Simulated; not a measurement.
# SiGe2S: one candidate of a structure search, part 3 of 3

The task: take a trial cell of SiGe2S to zero force and stress.

DFT PBE, scalar-relativistic, plane waves, PAW. The steps go on from the part before.

### 4 Second relaxation, mesh chosen anew

The input, input.yaml:

```yaml
crystal:
  lattice:
    - [3.2023599287, 0.0, 0.0]
    - [0.0, 3.2023599287, 0.0]
    - [0.0, 0.0, 6.8290441718]
  atoms:
    - { symbol: Si, position: [0.0, 0.0, 0.5] }
    - { symbol: Ge, position: [0.5, 0.5, 0.7557342925] }
    - { symbol: Ge, position: [0.5, 0.5, 0.2442657075] }
    - { symbol: S, position: [0.0, 0.0, 0.0] }
basis:
  ecutwfc: 420
kpoints:
  mp_grid: { grid: [14, 14, 8] }
hamiltonian:
  xc: pbe
scf:
  occupations: { method: gaussian, width: 0.1 }
output:
  forces: true
  stress: true
  eigenvalues: true
relax:
  adjacent_minimum: "off"
  f_tol: 0.01
  max_steps: 80
  cell: { stress_tol: 0.05 }
```

Started as:

```sh
$ dft run input.yaml --threads 1 --pin off --max-ram 2560MiB --backend cpu --events-out ev --progress --plain --runs-dir out
```

What it wrote:

```text
Warning: RAYON_NUM_THREADS=1 ignored (pool sized by the plan → 1); use --threads N
Engine: dft, aarch64-unknown-linux-gnu
Pseudopotentials: kind: paw
Pseudopotential: Si, paw, valence charge 4, recommended cutoff 420 eV (normal), Si.paw
Pseudopotential: Ge, paw, valence charge 14, recommended cutoff 420 eV (normal), Ge.paw
Pseudopotential: S, paw, valence charge 6, recommended cutoff 420 eV (normal), S.paw
Functional definition: PBE
  parameter kappa = 0.804
  parameter beta = 0.06672455060314922
  exchange = pbe_x(kappa = kappa, mu = beta*pi^2/3)
  correlation = pbe_c(beta = beta)
Crystal: 4 atoms, lattice volume = 70.033 Å³
Basis set: ecut = 420 eV, 1399 PW (Γ), exchange–correlation on 48×48×96 points (8 copies of the dense FFT grid, shifted against one another)
Bands: 23, of which v1, the nominal top of the filled ones, is band 19 counted from 1 (18 counted from 0)
Symmetry: 16 space group operations
Space group: P4/mmm (ITA 123), of the structure as read, at distance tolerance 4.1e-5 Å
k-points: 180 of 1568
Non-local potential: Si, projectors of the file, l = 0: 2, l = 1: 2, l = 2: 2
Non-local potential: Ge, projectors of the file, l = 0: 2, l = 1: 2, l = 2: 3, l = 3: 1
Non-local potential: S, projectors of the file, l = 0: 2, l = 1: 2, l = 2: 2
PAW form: soft (Blöchl's): semilocal exchange-correlation on the pseudo side does not see the compensation charge
PAW one-centre angular grid: Si, 110 points (default); XC on 64 Gauss nodes
PAW one-centre angular grid: Ge, 590 points (default); XC on 64 Gauss nodes
PAW one-centre angular grid: S, 110 points (default); XC on 64 Gauss nodes
Initial density: superposition of atomic densities (neutral atoms: chi_scale 0, normalization atom), corrected by the library's trained network
Initial wavefunctions: pseudopotential atomic-orbital guess
Functional: x = pbe(κ = 0.804, μ = 0.2195149727645171), c = pbe(β = 0.06672455060314922)
SCF iter   1: F=—  HF=-10126.245626 eV  |F-HF|=—  |Δ(HF+E_count)|=         —  Δρ=2.91e-3  dr2=3.11e-2  ethr=1.77e-3  ⟨swp⟩=5.4  Hψ=18387  notcnv=0
preconditioner: auto → Kerker (q_TF=auto, 2.464 Å⁻¹)  [metal: Δε(μ)=0.012 eV  Ē_g=18.097 eV  σ=0.100 eV  W_gap=0.07  n_scr=16 (ndim 8)  ℏωp=27.4 eV  f_vac=0.000  D(μ)=2.10/eV (n_scr^D=16)]
SCF iter   2: F=—  HF=-10126.242363 eV  |F-HF|=—  |Δ(HF+E_count)|=   3.26e-3  Δρ=1.60e-3  dr2=9.57e-3  ethr=8.20e-5  ⟨swp⟩=1.0  Hψ=5580  notcnv=0
SCF iter   3: F=—  HF=-10126.241167 eV  |F-HF|=—  |Δ(HF+E_count)|=   1.20e-3  Δρ=4.01e-4  dr2=5.23e-4  ethr=2.52e-5  ⟨swp⟩=1.9  Hψ=4653  notcnv=0
SCF iter   4: F=—  HF=-10126.241103 eV  |F-HF|=—  |Δ(HF+E_count)|=   6.43e-5  Δρ=1.59e-4  dr2=2.62e-5  ethr=1.38e-6  ⟨swp⟩=2.2  Hψ=5753  notcnv=0
SCF iter   5: F=—  HF=-10126.241161 eV  |F-HF|=—  |Δ(HF+E_count)|=   5.84e-5  Δρ=7.50e-5  dr2=4.37e-6  ethr=6.90e-8  ⟨swp⟩=2.0  Hψ=7370  notcnv=0
SCF iter   6: F=—  HF=-10126.241159 eV  |F-HF|=—  |Δ(HF+E_count)|=   2.18e-6  Δρ=1.99e-5  dr2=3.04e-7  ethr=1.15e-8  ⟨swp⟩=2.0  Hψ=7498  notcnv=0
SCF iter   7: F=-10126.241159 eV  HF=-10126.241159 eV  |F-HF|=1.58e-10  |Δ(HF+E_count)|=   2.25e-8  Δρ=3.38e-6  dr2=8.32e-9  ethr=2.63e-10  ⟨swp⟩=5.5  Hψ=16349  notcnv=0
SCF 1 converged in 7 iterations: F = -10126.241159 eV  dr2 = 8.32e-9
relax step   1: F+E_penalty+E_count = -10126.24115877 eV  Δ(F+E_penalty+E_count) = +0.000e0 eV  max|allowed force component| = 3.396e-2 eV/Å  Δτ_max = 0.0000 Å  P = +0.254 GPa  Ω = 70.033 Å³  (7 SCF iters, dr2 threshold 1.00e-7 eV, accepted)
Crystal: 4 atoms, lattice volume = 70.390 Å³
Basis set: ecut = 420 eV, 1383 PW (Γ), exchange–correlation on 48×48×96 points (8 copies of the dense FFT grid, shifted against one another)
Initial density: handed on by an earlier stage of this run
Initial wavefunctions: those handed on with the density
iter 1 solved again at ethr=7.96e-6 eV; its pass at ethr=3.10e-3 eV (dr2=3.03e-3 eV) is discarded
SCF iter   1: F=—  HF=-10126.245802 eV  |F-HF|=—  |Δ(HF+E_count)|=         —  Δρ=1.08e-3  dr2=3.26e-3  ethr=7.96e-6  ⟨swp⟩=1.6  Hψ=22303  notcnv=0
preconditioner: auto → Kerker (q_TF=auto, 2.462 Å⁻¹)  [metal: Δε(μ)=0.018 eV  Ē_g=18.087 eV  σ=0.100 eV  W_gap=0.10  n_scr=16 (ndim 8)  ℏωp=27.3 eV  f_vac=0.000  D(μ)=1.69/eV (n_scr^D=8)]
SCF iter   2: F=—  HF=-10126.245467 eV  |F-HF|=—  |Δ(HF+E_count)|=   3.35e-4  Δρ=5.08e-4  dr2=7.68e-4  ethr=7.96e-6  ⟨swp⟩=1.2  Hψ=4185  notcnv=0
SCF iter   3: F=—  HF=-10126.245376 eV  |F-HF|=—  |Δ(HF+E_count)|=   9.17e-5  Δρ=1.49e-4  dr2=5.79e-5  ethr=2.02e-6  ⟨swp⟩=1.8  Hψ=4575  notcnv=0
SCF iter   4: F=—  HF=-10126.245404 eV  |F-HF|=—  |Δ(HF+E_count)|=   2.81e-5  Δρ=4.65e-5  dr2=1.48e-6  ethr=1.52e-7  ⟨swp⟩=2.0  Hψ=5005  notcnv=0
SCF iter   5: F=-10126.245403 eV  HF=-10126.245403 eV  |F-HF|=3.56e-7  |Δ(HF+E_count)|=   3.40e-7  Δρ=2.03e-5  dr2=2.69e-7  ethr=1.05e-9  ⟨swp⟩=5.4  Hψ=18824  notcnv=0
SCF 2 converged in 5 iterations: F = -10126.245403 eV  dr2 = 2.69e-7
relax step   2: F+E_penalty+E_count = -10126.24540310 eV  Δ(F+E_penalty+E_count) = -4.244e-3 eV  max|allowed force component| = 4.006e-2 eV/Å  Δτ_max = 0.0104 Å  P = -0.018 GPa  Ω = 70.390 Å³  energy of the carried Pulay correction = -5.357e-5 eV  (5 SCF iters, dr2 threshold 4.00e-7 eV, accepted)
Crystal: 4 atoms, lattice volume = 70.536 Å³
Basis set: ecut = 420 eV, 1407 PW (Γ), exchange–correlation on 48×48×96 points (8 copies of the dense FFT grid, shifted against one another)
iter 1 solved again at ethr=6.93e-7 eV; its pass at ethr=3.10e-3 eV (dr2=2.63e-4 eV) is discarded
SCF iter   1: F=—  HF=-10126.245398 eV  |F-HF|=—  |Δ(HF+E_count)|=         —  Δρ=4.93e-4  dr2=2.65e-4  ethr=6.93e-7  ⟨swp⟩=2.1  Hψ=21564  notcnv=0
preconditioner: auto → Kerker (q_TF=auto, 2.461 Å⁻¹)  [metal: Δε(μ)=0.002 eV  Ē_g=18.085 eV  σ=0.100 eV  W_gap=0.01  n_scr=16 (ndim 8)  ℏωp=27.3 eV  f_vac=0.000  D(μ)=1.73/eV (n_scr^D=8)]
SCF iter   2: F=—  HF=-10126.245362 eV  |F-HF|=—  |Δ(HF+E_count)|=   3.64e-5  Δρ=2.60e-4  dr2=7.87e-5  ethr=6.93e-7  ⟨swp⟩=1.3  Hψ=4213  notcnv=0
SCF iter   3: F=—  HF=-10126.245381 eV  |F-HF|=—  |Δ(HF+E_count)|=   1.90e-5  Δρ=4.73e-5  dr2=3.44e-6  ethr=2.07e-7  ⟨swp⟩=2.6  Hψ=6828  notcnv=0
SCF iter   4: F=—  HF=-10126.245380 eV  |F-HF|=—  |Δ(HF+E_count)|=   9.28e-7  Δρ=1.88e-5  dr2=5.23e-7  ethr=9.06e-9  ⟨swp⟩=2.0  Hψ=7472  notcnv=0
SCF iter   5: F=-10126.245380 eV  HF=-10126.245380 eV  |F-HF|=1.45e-8  |Δ(HF+E_count)|=   1.46e-7  Δρ=7.23e-6  dr2=4.09e-8  ethr=2.64e-10  ⟨swp⟩=4.4  Hψ=14543  notcnv=0
SCF 3 converged in 5 iterations: F = -10126.245380 eV  dr2 = 4.09e-8
relax step   3: F+E_penalty+E_count = -10126.24537993 eV  Δ(F+E_penalty+E_count) = +2.318e-5 eV  max|allowed force component| = 3.875e-2 eV/Å  Δτ_max = 0.0125 Å  P = -0.084 GPa  Ω = 70.536 Å³  energy of the carried Pulay correction = -7.539e-5 eV  (5 SCF iters, dr2 threshold 1.00e-7 eV, rejected (line search))
Crystal: 4 atoms, lattice volume = 70.413 Å³
iter 1 solved again at ethr=3.30e-7 eV; its pass at ethr=3.10e-3 eV (dr2=1.25e-4 eV) is discarded
SCF iter   1: F=—  HF=-10126.245693 eV  |F-HF|=—  |Δ(HF+E_count)|=         —  Δρ=2.85e-4  dr2=1.27e-4  ethr=3.30e-7  ⟨swp⟩=2.0  Hψ=19029  notcnv=0
preconditioner: auto → Kerker (q_TF=auto, 2.462 Å⁻¹)  [metal: Δε(μ)=0.007 eV  Ē_g=18.082 eV  σ=0.100 eV  W_gap=0.04  n_scr=16 (ndim 8)  ℏωp=27.3 eV  f_vac=0.000  D(μ)=1.74/eV (n_scr^D=8)]
SCF iter   2: F=—  HF=-10126.245679 eV  |F-HF|=—  |Δ(HF+E_count)|=   1.42e-5  Δρ=1.52e-4  dr2=3.88e-5  ethr=3.30e-7  ⟨swp⟩=1.1  Hψ=4181  notcnv=0
SCF iter   3: F=—  HF=-10126.245707 eV  |F-HF|=—  |Δ(HF+E_count)|=   2.84e-5  Δρ=2.57e-5  dr2=1.06e-6  ethr=1.02e-7  ⟨swp⟩=2.1  Hψ=5308  notcnv=0
SCF iter   4: F=—  HF=-10126.245706 eV  |F-HF|=—  |Δ(HF+E_count)|=   1.26e-6  Δρ=1.20e-5  dr2=1.71e-7  ethr=2.80e-9  ⟨swp⟩=2.0  Hψ=7407  notcnv=0
SCF iter   5: F=—  HF=-10126.245706 eV  |F-HF|=—  |Δ(HF+E_count)|=   6.04e-8  Δρ=3.87e-6  dr2=1.69e-8  ethr=4.50e-10  ⟨swp⟩=2.0  Hψ=7233  notcnv=0
SCF iter   6: F=—  HF=-10126.245706 eV  |F-HF|=—  |Δ(HF+E_count)|=   2.26e-9  Δρ=1.38e-6  dr2=3.57e-9  ethr=4.44e-11  ⟨swp⟩=2.4  Hψ=7403  notcnv=0
SCF iter   7: F=—  HF=-10126.245706 eV  |F-HF|=—  |Δ(HF+E_count)|=  3.57e-10  Δρ=2.63e-7  dr2=5.19e-11  ethr=9.38e-12  ⟨swp⟩=2.0  Hψ=5380  notcnv=0
SCF iter   8: F=-10126.245706 eV  HF=-10126.245706 eV  |F-HF|=3.64e-12  |Δ(HF+E_count)|=  1.82e-11  Δρ=6.59e-8  dr2=2.88e-12  ethr=1.00e-12  ⟨swp⟩=4.0  Hψ=13360  notcnv=0
SCF 4 converged in 8 iterations: F = -10126.245706 eV  dr2 = 2.88e-12
relax step   4: F+E_penalty+E_count = -10126.24570585 eV  Δ(F+E_penalty+E_count) = -3.028e-4 eV  max|allowed force component| = 4.966e-4 eV/Å  Δτ_max = 0.0058 Å  P = -0.009 GPa  Ω = 70.413 Å³  energy of the carried Pulay correction = -5.703e-5 eV  (8 SCF iters, accepted)
Initial wavefunctions: pseudopotential atomic-orbital guess (no wavefunctions were taken with the density)
iter 1 solved again at ethr=3.06e-8 eV; its pass at ethr=3.10e-3 eV (dr2=1.16e-5 eV) is discarded
SCF iter   1: F=—  HF=-10126.244916 eV  |F-HF|=—  |Δ(HF+E_count)|=         —  Δρ=4.99e-4  dr2=3.65e-6  ethr=3.06e-8  ⟨swp⟩=3.0  Hψ=29113  notcnv=0
preconditioner: auto → Kerker (q_TF=auto, 2.462 Å⁻¹)  [metal: Δε(μ)=0.007 eV  Ē_g=18.085 eV  σ=0.100 eV  W_gap=0.04  n_scr=16 (ndim 8)  ℏωp=27.3 eV  f_vac=0.000  D(μ)=1.74/eV (n_scr^D=8)]
SCF iter   2: F=—  HF=-10126.245558 eV  |F-HF|=—  |Δ(HF+E_count)|=   6.42e-4  Δρ=2.53e-4  dr2=9.38e-7  ethr=9.60e-9  ⟨swp⟩=1.0  Hψ=4153  notcnv=0
SCF iter   3: F=—  HF=-10126.245774 eV  |F-HF|=—  |Δ(HF+E_count)|=   2.16e-4  Δρ=3.71e-6  dr2=9.09e-9  ethr=2.47e-9  ⟨swp⟩=1.1  Hψ=4161  notcnv=0
SCF iter   4: F=—  HF=-10126.245774 eV  |F-HF|=—  |Δ(HF+E_count)|=   1.70e-8  Δρ=6.88e-7  dr2=2.69e-10  ethr=2.39e-11  ⟨swp⟩=2.0  Hψ=7563  notcnv=0
SCF iter   5: F=-10126.245774 eV  HF=-10126.245774 eV  |F-HF|=1.09e-11  |Δ(HF+E_count)|=  1.82e-12  Δρ=2.67e-7  dr2=3.37e-11  ethr=1.00e-12  ⟨swp⟩=4.1  Hψ=13530  notcnv=0
SCF 5 converged in 5 iterations: F = -10126.245774 eV  dr2 = 3.37e-11
relax step   5: F+E_penalty+E_count = -10126.24577389 eV  Δ(F+E_penalty+E_count) = -6.804e-5 eV  max|allowed force component| = 4.836e-4 eV/Å  Δτ_max = 0.0000 Å  P = -0.008 GPa  Ω = 70.413 Å³  stress off target by 1.54e-2 GPa  SCF on the basis re-selected at this cell (its energy is not comparable with the rows above)  (5 SCF iters)
basis re-selected at this cell: Δ(F+E_penalty+E_count) = -6.804e-5 eV, ΔP = +0.001 GPa vs the last step (what re-selecting the basis moved, of the pressure what is left beyond the Pulay correction that the steps carried, after the strain that the cell walked since its last selection, with what the two solves' SCF thresholds leave and, on support functions, any second-order correction that the steps lacked; it is no measure of the basis error at this ecutwfc). This SCF's stress stands 1.54e-2 GPa from its target on what of the cell is left free (relax.cell.stress_tol is 5.00e-2 GPa) and its largest allowed force component is 4.84e-4 eV/Å (relax.f_tol is 1.00e-2 eV/Å): within both
SCF converged after 5 iterations
Free energy (F): -10126.245774 eV
Harris-Foulkes:  -10126.245774 eV  (|F-HF|=1.09e-11)
Internal energy: -10126.237077 eV  (E = F + TS)
E sigma→0 (E₀):  -10126.241425 eV
Entropy (-TS):   -0.008697 eV (-2.174 meV/atom)
Fermi energy:    10.065897 eV
--- Per-component energies (eV) ---
  E_band       = -215.361498
  E_kinetic    = 364.070005
  E_local      = -4805.954256  (includes V_loc(G=0)·N_el)
  E_nonlocal   = 883.803521
  E_hartree    = 2110.898576
  E_xc         = -302.868176
  E_vxc        = -262.352765  (∫ρ·V_xc dr)
  E_paw        = -5143.418803  (= ΣΔE_a)
  E_vpaw       = -616.725821  (= ΣTr[D̂ρ^β])
  E_aug_tail   = 0.000576  (compensation charges beyond the density's cutoff)
  E_ewald      = -3232.768520
  E_smearing   = -0.008697  (= −TS)
  E_closure    = 0.000000  (closes the sum)
  Σ components = -10126.245774   (vs F -10126.245774, Δ=0.00e0)
--- Forces (eV/Å), atoms counted from 1 ---
  atom   1  Si    -0.00000000     0.00000000     0.00000000
  atom   2  Ge     0.00000000     0.00000000     0.00048356
  atom   3  Ge    -0.00000000     0.00000000    -0.00048356
  atom   4  S     -0.00000000     0.00000000     0.00000000
  max |Σ_I F_I| component: 2.37e-30 eV/Å
--- Stress (GPa, compression-positive) ---
       -0.015406       0.000000       0.000000
        0.000000      -0.015406       0.000000
        0.000000       0.000000       0.007399
  P = ⅓ Tr σ = -0.0078 GPa (-0.078 kbar)
--- Band table (eV; the first three rows and the last of 180) ---
  k-point 0: bands = ["-14.7791", "-14.7777", "-14.7697", "-14.7464", "-14.7401", "-14.7401", "-14.7324", "-14.7324", "-14.7246", "-14.7239", "-4.8203", "-1.1333", "-0.4061", "6.0776", "7.3802", "8.4248", "8.4248", "11.9973", "11.9973", "12.2769", "12.7538", "13.3635", "13.3635"]
  k-point 1: bands = ["-14.7791", "-14.7778", "-14.7689", "-14.7472", "-14.7398", "-14.7398", "-14.7327", "-14.7327", "-14.7245", "-14.7239", "-4.8052", "-1.4391", "0.0000", "5.5701", "7.8114", "8.4360", "8.4360", "11.7218", "11.8366", "11.8366", "13.4064", "13.6132", "13.6132"]
  k-point 2: bands = ["-14.7790", "-14.7779", "-14.7666", "-14.7495", "-14.7391", "-14.7391", "-14.7334", "-14.7334", "-14.7245", "-14.7239", "-4.7670", "-1.8391", "0.6984", "4.6912", "8.4641", "8.4641", "8.4835", "11.0677", "11.5552", "11.5552", "14.1550", "14.1550", "14.2475"]
  k-point 179: bands = ["-14.7639", "-14.7620", "-14.7546", "-14.7546", "-14.7514", "-14.7514", "-14.7335", "-14.7266", "-14.7020", "-14.7018", "-1.7221", "3.6737", "3.7774", "4.4529", "4.4529", "4.6853", "5.7446", "5.7446", "8.0293", "10.3988", "10.6394", "10.6394", "10.7850"]
--- Relaxed structure (4 steps of the walk, 3 accepted, 1 SCFs on fresh bases) ---
  F+E_penalty+E_count = -10126.24577389 eV   max|allowed force component| = 4.836e-4 eV/Å   (the final SCF, on the basis selected at the relaxed cell)
  cell:  # Å, volume = 70.4129 Å³
    - [3.1875048368348238, 1.496272035474185e-34, 0.0]
    - [1.496272035474185e-34, 3.1875048368348238, 0.0]
    - [0.0, 0.0, 6.9302801754936105]
  atoms:
    - { symbol: Si, position: [2.2905247731190405e-36, 9.543853221329336e-38, 0.5000000000000001] }
    - { symbol: Ge, position: [0.5000000000000001, 0.5000000000000001, 0.7580945914860022] }
    - { symbol: Ge, position: [0.5000000000000001, 0.5000000000000001, 0.2419054085139981] }
    - { symbol: S, position: [6.4604544882844735e-37, -5.138997888408103e-38, 3.1752677101215194e-20] }
```

Wall time 64 s (1 thread of Arm Neoverse V2, shared host); peak memory 0.52 GiB.

Relaxation path:

| step | E - E(step 1) (eV/cell) | largest force component (eV/Å) | pressure (GPa) | volume (Å³) |
| --- | --- | --- | --- | --- |
| 1 | 0.0000 | 0.0340 | 0.25 | 70.03 |
| 2 | -0.0042 | 0.0401 | -0.02 | 70.39 |
| 3 | -0.0042 | 0.0388 | -0.08 | 70.54 |
| 4 | -0.0045 | 0.0005 | -0.01 | 70.41 |
| 5 | -0.0046 | 0.0005 | -0.01 | 70.41 |

Step 1 is the start. Step 5 repeats the geometry before it on a plane-wave basis chosen anew for that cell, so its energy need not be comparable with the rows above. Step 3 was tried and not accepted.

|  | before | after | change |
| --- | --- | --- | --- |
| a (Å) | 3.202 | 3.188 | -0.5 % |
| b (Å) | 3.202 | 3.188 | -0.5 % |
| c (Å) | 6.829 | 6.930 | +1.5 % |
| volume (Å³/atom) | 17.51 | 17.60 | +0.5 % |
| shortest distance (Å) | 2.812 | 2.809 | -0.1 % |
| space group (0.01 Å) | P4/mmm | P4/mmm | same |

The run keeps the 16 symmetry operations of the start, so it could not have lowered the symmetry.

### 5 The same system, input altered

The input, input.yaml:

```yaml
crystal:
  lattice:
    - [3.1875048368, 0.0, 0.0]
    - [0.0, 3.1875048368, 0.0]
    - [0.0, 0.0, 6.9302801755]
  atoms:
    - { symbol: Si, position: [0.0, 0.0, 0.5] }
    - { symbol: Ge, position: [0.5, 0.5, 0.7580945915] }
    - { symbol: Ge, position: [0.5, 0.5, 0.2419054085] }
    - { symbol: S, position: [0.0, 0.0, 0.0] }
basis:
  ecutwfc: 420
kpoints:
  mp_grid: { grid: [14, 14, 8] }
hamiltonian:
  xc: pbe
  hubbard: { sites: [{ species: S, l: f, u_eff: 4.0 }] }
scf:
  occupations: { method: gaussian, width: 0.1 }
  max_iter: 50
output:
  forces: true
  eigenvalues: true
  stress: true
```

Started as:

```sh
$ dft run input.yaml --threads 1 --pin off --max-ram 2560MiB --backend cpu --events-out ev --progress --plain --runs-dir out
```

What it wrote:

```text
Error: inconsistent input (hamiltonian.hubbard.sites[].l, hamiltonian.hubbard.sites[].shell): the file of S doesn't list 4f, and it can't be added: PBE doesn't bind the shell 4f of the free atom, whose level lies at +1.13 eV. Type an atom or ion with it (hamiltonian.pseudopotentials.projection_atoms), take another file or name another shell
```

Wall time 0.11 s (1 thread of Arm Neoverse V2, shared host); peak memory 0.079 GiB.

### 6 Reading the log

Nothing was computed: the input was turned down at the start. Its message: «inconsistent input (hamiltonian.hubbard.sites[].l, hamiltonian.hubbard.sites[].shell): the file of S doesn't list 4f, and it can't be added: PBE doesn't bind the shell 4f of the free atom, whose level lies at +1.13 eV ...»

In the input, hamiltonian.hubbard.sites is [{species: S, l: f, u_eff: 4.0}]. There is no such shell to put a U on.

Remedy: delete hamiltonian.hubbard.sites.

### 7 Results

The summary covers parts 1 to 3. Changes of volume or cell count from the first structure of part 1.

```
                              quantity                                                                      value
symmetry at the end (tolerance 0.05 Å)                                               space group P4/mmm (No. 123)
                     conventional cell  a = 3.188 Å, b = 3.188 Å, c = 6.930 Å, α = 90.00°, β = 90.00°, γ = 90.00°
                                volume                                                              17.60 Å³/atom
              energy over the elements                                                              +0.40 eV/atom
                       gap on the mesh                                                               none (metal)
```

In words: The space group P4/mmm (No. 123) is kept, and the volume per atom shrinks by 7.0 % from the first guess. The formation energy is positive, so the separate elements lie lower. No finished test with a distortion of lower symmetry is shown, so the end may be a saddle point.
